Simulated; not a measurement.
# CH₂ClIO: a spread of methods and bases

Aim: run CH₂ClIO under a spread of inputs, and see what each costs and gives.

Program: an electronic-structure code, Gaussian basis. Level of theory: the settings change from run to run. These are calculated values, not measurements.

## (1) The relaxed structure

An earlier PBE0-D4 in a triple-zeta def2 set relaxation fixed the geometry. I takes a core potential in def2 sets; no spin-orbit term is included.

SMILES `OC(Cl)I`, 6 atoms, charge 0, spin multiplicity 1.

Atoms are counted from 1 here; the program's logs count them from 0.

Bond lengths: O1–C2 1.350 Å, O1–H5 0.965 Å, C2–Cl3 1.780 Å, C2–I4 2.183 Å, C2–H6 1.085 Å. Angles: C2–O1–H5 109.9°, O1–C2–Cl3 113.0°, O1–C2–I4 112.5°, O1–C2–H6 109.0°, Cl3–C2–I4 109.3°, Cl3–C2–H6 107.7°, I4–C2–H6 105.0°.

As a file:

```xyz
6

O     0.21957    1.06120   -0.47935
C    -0.28616   -0.02296    0.14544
Cl    0.50514   -0.35823    1.70416
I    -0.21495   -1.81534   -1.09944
H     1.15891    0.92962   -0.65631
H    -1.34052    0.14171    0.33939
```

## (2) RPBE/ANO-RCC-VTZP

Set apart from the defaults: multiplicity 3, finite nuclei, D3(BJ) with three-body dispersion, the search for lower states set to full.

File in.yaml:

```yaml
crystal:
  periodic: [false, false, false]
  atoms:
    - {symbol: O, position_ang: [0.219575, 1.061199, -0.479352]}
    - {symbol: C, position_ang: [-0.286156, -0.022961, 0.145442]}
    - {symbol: Cl, position_ang: [0.505143, -0.358228, 1.704161]}
    - {symbol: I, position_ang: [-0.214954, -1.815342, -1.099441]}
    - {symbol: H, position_ang: [1.158911, 0.929619, -0.656305]}
    - {symbol: H, position_ang: [-1.340519, 0.141712, 0.339393]}
basis:
  gaussian: {orbitals: ANO-RCC-VTZP, nuclear_model: gaussian}
magnetization: {spin_polarized: true, initial_magnetization: 2}
hamiltonian: {xc: {name: RPBE}, dispersion: d3bjatm}
scf: {lower_state_search: full}
output: {forces: true}
```

Run with:

```console
$ dft run in.yaml --threads 2 --pin off --events-out ev --progress --plain --max-ram 4352MiB
```

The log of the run, cut to the lines that bear on the results:

```text
Functional definition: RPBE
  name "RPBE"
  cite "Hammer, Hansen & Nørskov, Phys. Rev. B 59, 7413 (1999) doi:10.1103/PhysRevB.59.7413"
  cite "Perdew, Burke & Ernzerhof, Phys. Rev. Lett. 77, 3865 (1996) doi:10.1103/PhysRevLett.77.3865"
[...]
1472 factors; their error is unknown
[...]
mean field -209295.16362312 eV, -7691.4553977925 hartree, gradient 1.3e-5 eV, S^2 2.003830; 15 other end points of the search recorded, 0 dependent functions left out
[...]
reference -209295.16369056 eV, -7691.4554002710 hartree; 44, 42 occupied and 146, 148 virtual orbitals, 1472 factors
Total energy: -209296.06259038 eV, -7691.4884342301 hartree
Relativity: scalar
Atom 0 at     0.219575     1.061199    -0.479352 Å, force    -0.139652     1.291628    -0.553293 eV/Å
Atom 1 at    -0.286156    -0.022961     0.145442 Å, force    -0.959897     2.294978     1.547137 eV/Å
Atom 2 at     0.505143    -0.358228     1.704161 Å, force     0.534516    -0.522405     0.956802 eV/Å
Atom 3 at    -0.214954    -1.815342    -1.099441 Å, force     0.359067    -3.012904    -1.905176 eV/Å
Atom 4 at     1.158911     0.929619    -0.656305 Å, force     0.567597    -0.229037    -0.176593 eV/Å
Atom 5 at    -1.340519     0.141712     0.339393 Å, force    -0.361632     0.177742     0.131122 eV/Å
Dipole moment:     0.056622     0.053449    -0.153321 e Å
```

Run time: 74 s. Hardware: 2 threads of Arm Neoverse V1, shared host; peak memory 0.84 GiB.

Largest force 3.583 eV/Å, dipole 0.83 D, ⟨S²⟩ 2.004.

## (3) RPA/def2-mTZVP

This run has coordinates scaled by 0.96, correlated electrons set to all, the search for lower states set to off.

File in.yaml:

```yaml
crystal:
  periodic: [false, false, false]
  atoms:
    - {symbol: O, position_ang: [0.210792, 1.018751, -0.460178]}
    - {symbol: C, position_ang: [-0.274710, -0.022042, 0.139625]}
    - {symbol: Cl, position_ang: [0.484937, -0.343898, 1.635995]}
    - {symbol: I, position_ang: [-0.206356, -1.742729, -1.055463]}
    - {symbol: H, position_ang: [1.112554, 0.892435, -0.630053]}
    - {symbol: H, position_ang: [-1.286898, 0.136043, 0.325817]}
basis:
  gaussian: {orbitals: def2-mTZVP}
hamiltonian: {xc: {name: HF}}
correlation: {method: rpa, electrons: all}
scf: {lower_state_search: off}
```

The command is unchanged.

The log of the run:

```text
Functional definition: HF
  name "HF"
  cite "Fock, Z. Phys. 61, 126 (1930) doi:10.1007/BF01340294"
  parent pbe
  exchange = exact_x
  correlation = 0
these checks for a lower state are left out or cut short: stability, starts, cluster_reference, orbital_swaps, neighbouring_geometries, increment
978 factors; integrals over basis functions are off by at most 9.4e-4 eV
mean field evaluation 1: about -23671.0648 eV, gradient 3.2e1 eV
mean field evaluation 2: about -23671.1589 eV, gradient 3.2e1 eV
mean field evaluation 4: about -23673.3011 eV, gradient 2.8e0 eV
mean field evaluation 8: about -23673.3405 eV, gradient 2.5e-1 eV
mean field -23673.34094503 eV, -869.9792333629 hartree, gradient 2.8e-6 eV, S^2 0.000000; 0 other end points of the search recorded, 0 dependent functions left out
reference -23673.34094503 eV, -869.9792333629 hartree; 29, 29 occupied and 78, 78 virtual orbitals, 978 factors
Total energy: -23695.59882688 eV, -870.7971954340 hartree
Checks for a lower state left out: stability, starts, cluster_reference, orbital_swaps, neighbouring_geometries, increment
```

It took 1.9 s on 2 threads of Arm Neoverse V1, shared host.

## (4) revPBE/def2-mTZVP

Set apart from the defaults: a point charge of 0.50 e beside it, relativity set to none, the search for lower states set to full.

File in.yaml:

```yaml
crystal:
  periodic: [false, false, false]
  atoms:
    - {symbol: O, position_ang: [0.219575, 1.061199, -0.479352]}
    - {symbol: C, position_ang: [-0.286156, -0.022961, 0.145442]}
    - {symbol: Cl, position_ang: [0.505143, -0.358228, 1.704161]}
    - {symbol: I, position_ang: [-0.214954, -1.815342, -1.099441]}
    - {symbol: H, position_ang: [1.158911, 0.929619, -0.656305]}
    - {symbol: H, position_ang: [-1.340519, 0.141712, 0.339393]}
basis:
  gaussian: {orbitals: def2-mTZVP, point_charges: [{charge: 0.50, position_ang: [4.634, -0.853, 0.559]}]}
hamiltonian: {xc: {name: revPBE}, pseudopotentials: {relativity: none}}
scf: {lower_state_search: full}
```

Launched as before.

The log of the run:

```text
Functional definition: revPBE
  name "revPBE"
  cite "Zhang & Yang, Phys. Rev. Lett. 80, 890 (1998) doi:10.1103/PhysRevLett.80.890"
  cite "Perdew, Burke & Ernzerhof, Phys. Rev. Lett. 77, 3865 (1996) doi:10.1103/PhysRevLett.77.3865"
  parameter kappa = 1.245
  parameter beta = 0.06672455060314922
  exchange = pbe_x(kappa = kappa, mu = beta*pi^2/3)
  correlation = pbe_c(beta = beta)
966 factors; their error is unknown
mean field evaluation 1: about -23730.7221 eV, gradient 5.6e1 eV
mean field evaluation 2: about -23695.4202 eV, gradient 1.3e2 eV
mean field evaluation 4: about -23736.3459 eV, gradient 1.5e1 eV
mean field evaluation 8: about -23736.8264 eV, gradient 1.5e-1 eV
mean field evaluation 16: about -23736.7977 eV, gradient 2.0e-4 eV
mean field -23736.79770716 eV, -872.3112263587 hartree, gradient 4.5e-5 eV, S^2 0.000000; 0 other end points of the search recorded, 0 dependent functions left out
reference -23736.79774775 eV, -872.3112278505 hartree; 29, 29 occupied and 78, 78 virtual orbitals, 966 factors
Total energy: -23736.79774775 eV, -872.3112278505 hartree
```

Wall time 1.6 s (2 threads of Arm Neoverse V1, shared host).

## (5) RPA/STO-3G

Options: unrestricted orbitals, atoms shaken by 0.15 Å.

File in.yaml:

```yaml
crystal:
  periodic: [false, false, false]
  atoms:
    - {symbol: O, position_ang: [0.358420, 1.173444, -0.408776]}
    - {symbol: C, position_ang: [-0.314229, 0.045596, 0.028570]}
    - {symbol: Cl, position_ang: [0.587935, -0.693535, 1.658827]}
    - {symbol: I, position_ang: [-0.220112, -1.782287, -1.060868]}
    - {symbol: H, position_ang: [1.079968, 0.909218, -0.756515]}
    - {symbol: H, position_ang: [-1.334885, 0.215482, 0.485047]}
basis:
  gaussian: {orbitals: STO-3G}
magnetization: {spin_polarized: true, initial_magnetization: 0}
hamiltonian: {xc: {name: r2SCAN}}
correlation: {method: rpa}
```

The command is unchanged.

The log of the run, cut to the lines that bear on the results:

```text
Functional definition: r2SCAN
  name "r2SCAN"
  cite "Furness, Kaplan, Ning, Perdew & Sun, J. Phys. Chem. Lett. 11, 8208 (2020) doi:10.1021/acs.jpclett.0c02405"
  cite "Furness, Kaplan, Ning, Perdew & Sun, J. Phys. Chem. Lett. 11, 9248 (2020) doi:10.1021/acs.jpclett.0c03077"
  parent r2scan
[...]
561 factors; integrals over basis functions are off by at most 2.8e-5 eV
[...]
mean field -201938.61623096 eV, -7421.1072675775 hartree, gradient 8.4e-6 eV, S^2 0.000000; 0 other end points of the search recorded, 0 dependent functions left out
25 core orbitals not correlated: weight in the atoms' cores, before any rotation towards them, 1.000 or more for the frozen orbitals, at most 0.000 for the correlated occupied ones
reference -201842.88088662 eV, -7417.5890585649 hartree; 18, 18 occupied and 5, 5 virtual orbitals, 561 factors
Total energy: -201848.99544931 eV, -7417.8137645990 hartree
```

It took 3.9 s on 2 threads of Arm Neoverse V1, shared host.

⟨S²⟩ 0.000.

## (6) SPW92/def2-SVPD

Set apart from the defaults: high accuracy.

File in.yaml:

```yaml
crystal:
  periodic: [false, false, false]
  atoms:
    - {symbol: O, position_ang: [0.219575, 1.061199, -0.479352]}
    - {symbol: C, position_ang: [-0.286156, -0.022961, 0.145442]}
    - {symbol: Cl, position_ang: [0.505143, -0.358228, 1.704161]}
    - {symbol: I, position_ang: [-0.214954, -1.815342, -1.099441]}
    - {symbol: H, position_ang: [1.158911, 0.929619, -0.656305]}
    - {symbol: H, position_ang: [-1.340519, 0.141712, 0.339393]}
basis:
  gaussian: {orbitals: def2-SVPD}
hamiltonian: {xc: {name: SPW92}}
accuracy: high
output: {forces: true}
```

The command is unchanged.

The log of the run, cut to the lines that bear on the results:

```text
Functional definition: SPW92
  name "SPW92"
  cite "Dirac, Proc. Camb. Phil. Soc. 26, 376 (1930) doi:10.1017/S0305004100016108"
  cite "Slater, Phys. Rev. 81, 385 (1951) doi:10.1103/PhysRev.81.385"
  cite "Perdew & Wang, Phys. Rev. B 45, 13244 (1992) doi:10.1103/PhysRevB.45.13244"
[...]
2509 factors; integrals over basis functions are off by at most 4.1e-9 eV
[...]
mean field -23658.04542945 eV, -869.4171335331 hartree, gradient 3.1e-8 eV, S^2 0.000000; 0 other end points of the search recorded, 0 dependent functions left out
[...]
reference -23658.04543373 eV, -869.4171336905 hartree; 29, 29 occupied and 92, 92 virtual orbitals, 2509 factors
Total energy: -23658.04543373 eV, -869.4171336905 hartree
Atom 0 at     0.219575     1.061199    -0.479352 Å, force    -0.812111    -0.294488     0.331731 eV/Å
Atom 1 at    -0.286156    -0.022961     0.145442 Å, force     0.668147     0.410430    -0.292636 eV/Å
Atom 2 at     0.505143    -0.358228     1.704161 Å, force     0.073669    -0.030161     0.093498 eV/Å
Atom 3 at    -0.214954    -1.815342    -1.099441 Å, force     0.024420    -0.135725    -0.095775 eV/Å
Atom 4 at     1.158911     0.929619    -0.656305 Å, force     0.767138    -0.040737    -0.174784 eV/Å
Atom 5 at    -1.340519     0.141712     0.339393 Å, force    -0.721263     0.090680     0.137965 eV/Å
Dipole moment:     0.076256     0.130915    -0.061708 e Å
```

Wall time 7 s (2 threads of Arm Neoverse V1, shared host).

Largest force 0.925 eV/Å, dipole 0.79 D.

## (7) wB97X/ANO-RCC-VTZP

This run has coordinates scaled by 1.25.

File in.yaml:

```yaml
crystal:
  periodic: [false, false, false]
  atoms:
    - {symbol: O, position_ang: [0.274469, 1.326498, -0.599191]}
    - {symbol: C, position_ang: [-0.357695, -0.028701, 0.181803]}
    - {symbol: Cl, position_ang: [0.631429, -0.447784, 2.130202]}
    - {symbol: I, position_ang: [-0.268693, -2.269178, -1.374301]}
    - {symbol: H, position_ang: [1.448639, 1.162024, -0.820381]}
    - {symbol: H, position_ang: [-1.675648, 0.177139, 0.424242]}
basis:
  gaussian: {orbitals: ANO-RCC-VTZP}
hamiltonian: {xc: {name: wB97X}}
```

The command is unchanged.

The log of the run, cut to the lines that bear on the results:

```text
Functional definition: wB97X
  name "wB97X"
  cite "Chai & Head-Gordon, J. Chem. Phys. 128, 084106 (2008) doi:10.1063/1.2834918"
  cite "Becke, J. Chem. Phys. 107, 8554 (1997) doi:10.1063/1.475007"
[...]
  # The coefficients of nought are those of the uniform gas.
[...]
      + exact_x_lr(omega)
[...]
      + integral(e_c_pw_opposite_spin*poly(b97_u_opposite, 1, cos1, cos2, cos3, cos4))
1653 factors; their error is unknown
296 factors; integrals over basis functions are off by at most 2.5e-5 eV
[...]
mean field -209308.42639227 eV, -7691.9427955689 hartree, gradient 8.1e-5 eV, S^2 0.000000; 0 other end points of the search recorded, 0 dependent functions left out
reference -209308.42634125 eV, -7691.9427936940 hartree; 43, 43 occupied and 147, 147 virtual orbitals, 1653 factors
Total energy: -209308.42634125 eV, -7691.9427936940 hartree
Relativity: scalar
```

Run time: 27 s. Hardware: 2 threads of Arm Neoverse V1, shared host; peak memory 0.72 GiB.

## (8) SPW92/def2-SVP

File in.yaml:

```yaml
crystal:
  periodic: [false, false, false]
  atoms:
    - {symbol: O, position_ang: [0.219575, 1.061199, -0.479352]}
    - {symbol: C, position_ang: [-0.286156, -0.022961, 0.145442]}
    - {symbol: Cl, position_ang: [0.505143, -0.358228, 1.704161]}
    - {symbol: I, position_ang: [-0.214954, -1.815342, -1.099441]}
    - {symbol: H, position_ang: [1.158911, 0.929619, -0.656305]}
    - {symbol: H, position_ang: [-1.340519, 0.141712, 0.339393]}
basis:
  gaussian: {orbitals: def2-SVP}
hamiltonian: {xc: {name: SPW92}}
output: {forces: true}
```

Same command.

The log of the run, cut to the lines that bear on the results:

```text
Functional definition: SPW92
  name "SPW92"
  cite "Dirac, Proc. Camb. Phil. Soc. 26, 376 (1930) doi:10.1017/S0305004100016108"
  cite "Slater, Phys. Rev. 81, 385 (1951) doi:10.1103/PhysRev.81.385"
  cite "Perdew & Wang, Phys. Rev. B 45, 13244 (1992) doi:10.1103/PhysRevB.45.13244"
[...]
928 factors; their error is unknown
[...]
mean field -23657.30442328 eV, -869.3899020585 hartree, gradient 4.9e-5 eV, S^2 0.000000; 0 other end points of the search recorded, 0 dependent functions left out
[...]
reference -23657.30444839 eV, -869.3899029813 hartree; 29, 29 occupied and 53, 53 virtual orbitals, 928 factors
Total energy: -23657.30444839 eV, -869.3899029813 hartree
Atom 0 at     0.219575     1.061199    -0.479352 Å, force    -1.040579    -0.291046     0.324372 eV/Å
Atom 1 at    -0.286156    -0.022961     0.145442 Å, force     0.968760     0.664978    -0.194827 eV/Å
Atom 2 at     0.505143    -0.358228     1.704161 Å, force     0.035773    -0.053983     0.045744 eV/Å
Atom 3 at    -0.214954    -1.815342    -1.099441 Å, force     0.010090    -0.231720    -0.163222 eV/Å
Atom 4 at     1.158911     0.929619    -0.656305 Å, force     0.806481    -0.162095    -0.122418 eV/Å
Atom 5 at    -1.340519     0.141712     0.339393 Å, force    -0.780524     0.073866     0.110351 eV/Å
Dipole moment:     0.106346     0.172210    -0.028430 e Å
```

Run time: 0.85 s. Hardware: 2 threads of Arm Neoverse V1, shared host.

Largest force 1.191 eV/Å, dipole 0.98 D.

## (9) revPBE/def2-SVP

Set apart from the defaults: atoms shaken by 0.15 Å.

File in.yaml:

```yaml
crystal:
  periodic: [false, false, false]
  atoms:
    - {symbol: O, position_ang: [0.259885, 1.059577, -0.411763]}
    - {symbol: C, position_ang: [-0.229335, -0.015355, 0.099808]}
    - {symbol: Cl, position_ang: [0.421397, -0.463075, 1.678701]}
    - {symbol: I, position_ang: [-0.307414, -1.883901, -1.070881]}
    - {symbol: H, position_ang: [1.227430, 1.088670, -0.685026]}
    - {symbol: H, position_ang: [-1.231154, 0.362150, 0.311811]}
basis:
  gaussian: {orbitals: def2-SVP}
hamiltonian: {xc: {name: revPBE}}
output: {forces: true}
```

The command is unchanged.

The log of the run, cut to the lines that bear on the results:

```text
Functional definition: revPBE
  name "revPBE"
  cite "Zhang & Yang, Phys. Rev. Lett. 80, 890 (1998) doi:10.1103/PhysRevLett.80.890"
  cite "Perdew, Burke & Ernzerhof, Phys. Rev. Lett. 77, 3865 (1996) doi:10.1103/PhysRevLett.77.3865"
[...]
928 factors; their error is unknown
[...]
mean field -23730.94703541 eV, -872.0962181377 hartree, gradient 4.3e-5 eV, S^2 0.000000; 0 other end points of the search recorded, 0 dependent functions left out
[...]
reference -23730.94707017 eV, -872.0962194152 hartree; 29, 29 occupied and 53, 53 virtual orbitals, 928 factors
Total energy: -23730.94707017 eV, -872.0962194152 hartree
Atom 0 at     0.259885     1.059577    -0.411763 Å, force     3.054934     3.260202    -2.587414 eV/Å
Atom 1 at    -0.229335    -0.015355     0.099808 Å, force    -1.720990    -1.066015     1.301009 eV/Å
Atom 2 at     0.421397    -0.463075     1.678701 Å, force     0.817085    -0.323871     1.372839 eV/Å
Atom 3 at    -0.307414    -1.883901    -1.070881 Å, force    -0.074539    -0.255214    -0.639042 eV/Å
Atom 4 at     1.227430     1.088670    -0.685026 Å, force    -0.940183    -0.582375     0.483085 eV/Å
Atom 5 at    -1.231154     0.362150     0.311811 Å, force    -1.136308    -1.032728     0.069523 eV/Å
Dipole moment:     0.173908     0.304165    -0.111297 e Å
```

Wall time 1.3 s (2 threads of Arm Neoverse V1, shared host).

Largest force 5.163 eV/Å, dipole 1.77 D.

## (10) All runs side by side

```
             level  charge  multiplicity               geometry  functions  energy (eV)    time
 RPBE/ANO-RCC-VTZP       0             3                relaxed        190  -209296.063    74 s
    RPA/def2-mTZVP       0             1                 scaled        107   -23695.599   1.9 s
 revPBE/def2-mTZVP       0             1  relaxed, point charge        107   -23736.798   1.6 s
        RPA/STO-3G       0             1                 shaken         48  -201848.995   3.9 s
   SPW92/def2-SVPD       0             1                relaxed        121   -23658.045     7 s
wB97X/ANO-RCC-VTZP       0             1                 scaled        190  -209308.426    27 s
    SPW92/def2-SVP       0             1                relaxed         82   -23657.304  0.85 s
   revPBE/def2-SVP       0             1                 shaken         82   -23730.947   1.3 s
```

## (11) Results

```
                                         quantity                    value
                                             runs                        8
                                         quickest   SPW92/def2-SVP, 0.85 s
                                          slowest  RPBE/ANO-RCC-VTZP, 74 s
spread of total energies, same state and geometry                   0.7 eV
                  dipole, same state and geometry           0.79 to 0.98 D
```

**Reading.** RPBE/ANO-RCC-VTZP took 87 times as long as SPW92/def2-SVP. The jobs differ in tasks and options as well as level. At the PBE0-D4/def2-TZVP geometry and in the same state, runs without warnings or point charges leave forces up to 1.19 eV/Å (SPW92/def2-SVP), against 5.2 eV/Å where the atoms were moved.
